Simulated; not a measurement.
# NbRu3: single point from a Python script

Aim: a single point, for NbRu3, run from a script.

Program: an electronic-structure code through its Python package. Level of theory: DFT r2SCAN, plane waves, PAW. These are calculated values, not measurements.

## (1) Starting point

It takes space group P1 (No. 1, triclinic). Conventional cell: a = 3.816 Å, b = 3.899 Å, c = 3.948 Å, α = 90.03°, β = 90.59°, γ = 90.92°. Nb (site symmetry 1) is surrounded by 12 Ru at 2.53 to 3.00 Å. Ru (site symmetry 1) is surrounded by 7 Ru at 2.46 to 2.83 Å and 4 Nb at 2.65 to 2.86 Å. Around Ru (site symmetry 1) lie 6 Ru at 2.37 to 2.82 Å and 4 Nb at 2.63 to 2.94 Å. Ru (site symmetry 1) has 7 Ru at 2.37 to 2.83 Å and 4 Nb at 2.53 to 3.00 Å as nearest neighbours.

No structure file is read: the coordinates are typed or built in the script.

## (2) The script

Contents of run_scf.py:

```python
"""Self-consistent field of NbRu3 at the given structure, atoms off their sites."""

from pathlib import Path
import warnings

import dft as az
import numpy as np
from pymatgen.core import Structure
from pymatgen.symmetry.analyzer import SpacegroupAnalyzer


def main() -> None:
    warnings.simplefilter("ignore", az.DeckWarning)

    system = (
        az.Lattice.of((3.94829, 0.02003, -0.00125), (0.02003, 3.81607, 0.03092), (-0.00125, 0.03092, 3.89851))
        .atom("Nb", (0.96657, 0.99845, 0.01334))
        .atom("Ru", (0.02061, 0.50915, 0.54061))
        .atom("Ru", (0.46601, 0.95033, 0.45906))
        .atom("Ru", (0.53839, 0.50937, 0.04236))
    )

    # settings of the run
    calc = system.calculation()
    calc = calc.functional("r2SCAN")
    calc = calc.kpoints(spacing=0.43)
    calc = calc.occupations("Marzari-Vanderbilt").density()
    calc = calc.potential()
    calc = calc.electron_localization_function().output_files(volumetric_format="npy")
    done = calc.run(threads=1)
    r = done.report

    for key in ("converged", "n_iterations", "n_electrons", "n_kpoints", "n_pw", "n_symmetry_ops", "free_energy_ev", "fermi_energy_ev"):
        print(f"{key:18s} {r[key]}")

    folder = Path(done.write_results("fields"))
    print("densities in e/A^3, potentials in eV, ELF without unit")
    for name in sorted(p.name for p in folder.glob("*.npy")):
        field = np.load(folder / name)
        print(f"{name:16s} {str(field.shape):16s} min {field.min():10.4f}  mean {field.mean():10.4f}  max {field.max():10.4f}")

    rho = done.density()
    total = sum(ch.density_e_per_ang3 for ch in rho.channels[:2]) if len(rho.channels) < 3 else rho.channels[0].density_e_per_ang3
    print("grid", rho.dims, "electrons", round(float(total.mean() * rho.cell_volume_ang3), 4))
    profile = total.mean(axis=(1, 2))
    print("planar average along grid axis 0 (e/A^3):")
    print(np.array2string(profile[:: max(len(profile) // 16, 1)], precision=4))

    final = Structure(done.lattice.cell_ang, [s.symbol for s in done.lattice.sites], [s.position_frac for s in done.lattice.sites])
    analyser = SpacegroupAnalyzer(final, symprec=0.01)
    standard = analyser.get_conventional_standard_structure()
    print(analyser.get_crystal_system(), analyser.get_space_group_symbol(), len(standard), "atoms in the conventional cell")
    print("a b c (A):", [round(x, 4) for x in standard.lattice.abc], " angles:", [round(x, 2) for x in standard.lattice.angles])
    print(f"mass density {float(final.density):.3f} g/cm^3")


if __name__ == "__main__":
    main()
```

## (3) The run

On the command line:

```console
$ python run_scf.py
```

Standard output:

```text
converged          True
n_iterations       10
n_electrons        61.0
n_kpoints          36
n_pw               1479
n_symmetry_ops     1
free_energy_ev     -22235.43487703753
fermi_energy_ev    21.601027563144456
densities in e/A^3, potentials in eV, ELF without unit
elf.npy          (30, 30, 30)     min     0.0949  mean     0.3322  max     0.8013
rho.npy          (30, 30, 30)     min     0.1507  mean     1.0386  max    10.0554
v_es.npy         (30, 30, 30)     min  -102.5958  mean     8.2434  max    25.2967
v_tot.npy        (30, 30, 30)     min  -127.3864  mean    -6.3353  max    15.7538
grid (30, 30, 30) electrons 61.0
planar average along grid axis 0 (e/A^3):
[1.5884 1.5496 1.3947 1.1523 0.8809 0.6433 0.4828 0.4121 0.4288 0.5299
 0.7155 0.974  1.2656 1.5352 1.7291 1.8064 1.7493 1.5714 1.3119 1.0236
 0.7624 0.5716 0.4688 0.457  0.5312 0.6868 0.9065 1.1476 1.363  1.5181]
triclinic P1 4 atoms in the conventional cell
a b c (A): [3.8162, 3.8986, 3.9483]  angles: [90.03, 90.59, 90.92]
mass density 11.199 g/cm^3
```

Run time: 14 s. Hardware: 1 thread of Intel Xeon Platinum 8488C (Sapphire Rapids), shared host; peak memory 0.54 GiB.

Lines on the test bed's own set-up are left out of the output.

## (4) What the engine kept of the run

The report of the run holds:

```
             item         value
SCF cycles in all            10
  k-points solved            36
      plane waves          1479
            bands            37
valence electrons            61
 free energy (eV)  -22235.43488
 Fermi level (eV)        21.601
```

## (5) Fields in real space

Density in a lattice plane of the grid's cell (edges 3.95 and 3.82 Å, at 0.013 of the third edge), which holds Nb and Ru.

Values in e/Å³, 12 rows by 12 columns:
```
5.03 3.73 1.28 0.31 0.22 0.21 0.23 0.26 0.34 0.89 3.17 4.88
2.97 1.78 0.63 0.27 0.25 0.29 0.34 0.38 0.41 0.59 1.50 2.71
0.68 0.46 0.29 0.26 0.36 0.59 0.88 0.89 0.69 0.53 0.55 0.68
0.26 0.23 0.23 0.31 0.74 2.33 4.26 4.02 2.18 0.75 0.42 0.31
0.20 0.19 0.23 0.37 1.45 5.18 8.59 8.20 4.79 1.18 0.42 0.26
0.19 0.18 0.22 0.40 1.81 6.24 9.72 9.45 5.88 1.44 0.43 0.24
0.20 0.18 0.21 0.34 1.23 4.47 7.71 7.39 4.26 1.08 0.41 0.25
0.25 0.21 0.21 0.27 0.57 1.65 3.14 3.04 1.71 0.67 0.40 0.30
0.63 0.41 0.26 0.23 0.29 0.44 0.61 0.66 0.58 0.49 0.53 0.65
2.84 1.66 0.57 0.24 0.21 0.24 0.28 0.32 0.37 0.57 1.48 2.64
5.01 3.63 1.22 0.29 0.20 0.19 0.21 0.24 0.33 0.88 3.16 4.84
4.61 4.43 1.66 0.34 0.20 0.19 0.20 0.22 0.33 1.12 4.01 4.90
```
Columns run along the first of these edges and rows up along the second, over one cell in 12 and 12 even steps from the bottom left corner. Atoms in the plane (fractional): Nb at (0.97, 1.00), Ru at (0.54, 0.51).

ELF in the same plane.

Ten even steps from '0' (0.11) to '9' (0.78):
```
479962001233332101489853
899851001222232211369988
999630012222222221247899
775310111111112232223567
221000111112222333322222
000011212345665544332100
001122223578888775333211
112222124688777886422222
222222125787545786422233
222222125776324676421223
222222124787656786422233
112222124688888876322222
000112223467777765333211
000001212234444444332100
210000111111122333321122
764210012111112332223567
998630012222223321247899
899851001233333211379988
479962001233332101489853
158963001233332101489730
```
Columns run along the first of these edges and rows up along the second, over one cell in 24 and 20 even steps from the bottom left corner. Atoms in the plane (fractional): Nb at (0.97, 1.00), Ru at (0.54, 0.51).

Both are smooth fields of the valence electrons: close to the nuclei they are not physical.

## (6) Again, from the shell

The engine's input of that run, saved to a file, gives the whole log.

Contents of input.yaml:

```yaml
crystal:
  lattice:
    - [3.94829, 0.02003, -0.00125]
    - [0.02003, 3.81607, 0.03092]
    - [-0.00125, 0.03092, 3.89851]
  atoms:
    - { symbol: Nb, position: [0.96657, 0.99845, 0.01334] }
    - { symbol: Ru, position: [0.02061, 0.50915, 0.54061] }
    - { symbol: Ru, position: [0.46601, 0.95033, 0.45906] }
    - { symbol: Ru, position: [0.53839, 0.50937, 0.04236] }
kpoints:
  mp_grid: { kspacing: 0.43 }
hamiltonian:
  xc: r2scan
scf:
  occupations: { method: cold }
output:
  write_density: true
  write_potential: true
  volumetric_format: npy
  elf: true
```

On the command line:

```console
$ dft run input.yaml --threads 1 --pin off --max-ram 3072MiB --backend cpu --events-out ev --progress --plain --runs-dir out
```

Standard output (excerpt; [...] marks lines left out):

```text
Warning: RAYON_NUM_THREADS=1 ignored (pool sized by the plan → 1); use --threads N
[...]
Pseudopotentials: kind: paw
Pseudopotential: Nb, paw, valence charge 13, recommended cutoff 500 eV (meta_gga), Nb.paw
Pseudopotential: Ru, paw, valence charge 16, recommended cutoff 500 eV (meta_gga), Ru.paw
Functional definition: r2SCAN
[...]
Crystal: 4 atoms, lattice volume = 58.733 Å³
Basis set: ecut = 500 eV, 1479 PW (Γ), exchange–correlation on 120×120×120 points (64 copies of the dense FFT grid, shifted against one another)
Bands: 37, of which v1, the nominal top of the filled ones, is band 31 counted from 1 (30 counted from 0)
Symmetry: 1 space group operations
Space group: P1 (ITA 1), of the structure as read, at distance tolerance 3.9e-5 Å
k-points: 36 of 64 (time reversal used)
[...]
SCF iter   1: F=—  HF=-22235.417913 eV  |F-HF|=—  |Δ(HF+E_count)|=         —  Δρ=1.46e-2  dr2=1.21e-1  dr2_τ=5.42e-2  ethr=1.77e-3  ⟨swp⟩=5.2  Hψ=4687  notcnv=0
[...]
SCF iter  10: F=-22235.434877 eV  HF=-22235.434877 eV  |F-HF|=5.31e-9  |Δ(HF+E_count)|=   7.43e-8  S|Δr|=    0.00e0  Δρ=3.91e-6  dr2=1.38e-8  dr2_τ=8.26e-10  ethr=1.64e-10  ⟨swp⟩=6.8  Hψ=3121  notcnv=0
[...]
SCF converged after 10 iterations
Stability not checked: this state was not tested for a lower state beside it, because cold or Methfessel-Paxton smearing, or corrected tetrahedra, fill the levels in a way that the test cannot read (fill_not_monotonic; see scf.lower_state_search)
Free energy (F): -22235.434877 eV
[...]
E sigma→0 (E₀):  -22235.434454 eV
Entropy (-TS):   -0.001269 eV (-0.317 meV/atom)
Fermi energy:    21.601028 eV
[...]
--- Band table (eV; the first three rows and the last of 36) ---
[...]
```

Run time: 11 s. Hardware: 1 thread of Intel Xeon Platinum 8488C (Sapphire Rapids), shared host; peak memory 0.47 GiB.

Script and command line differ by 0.000 meV in the energy.

## (7) What came out

| quantity | value |
| --- | --- |
| free energy | -22235.4349 eV (-5558.8587 eV/atom) |
| gap on the mesh | none |

**Reading.** Filled and empty levels meet on the mesh: no gap at this level. For a metal this k-point mesh is coarse: on a finer one energies can move by several to tens of meV an atom and pressures by half a GPa or more, differences at one mesh by less. Only differences from the Fermi energy are physical; the zero of the scale is a convention. Grid values close to the nuclei reflect the PAW or pseudopotential construction, not the all-electron fields. The cell is a database structure, distorted on purpose. The atoms and cell were moved off the listed structure at random before the run.
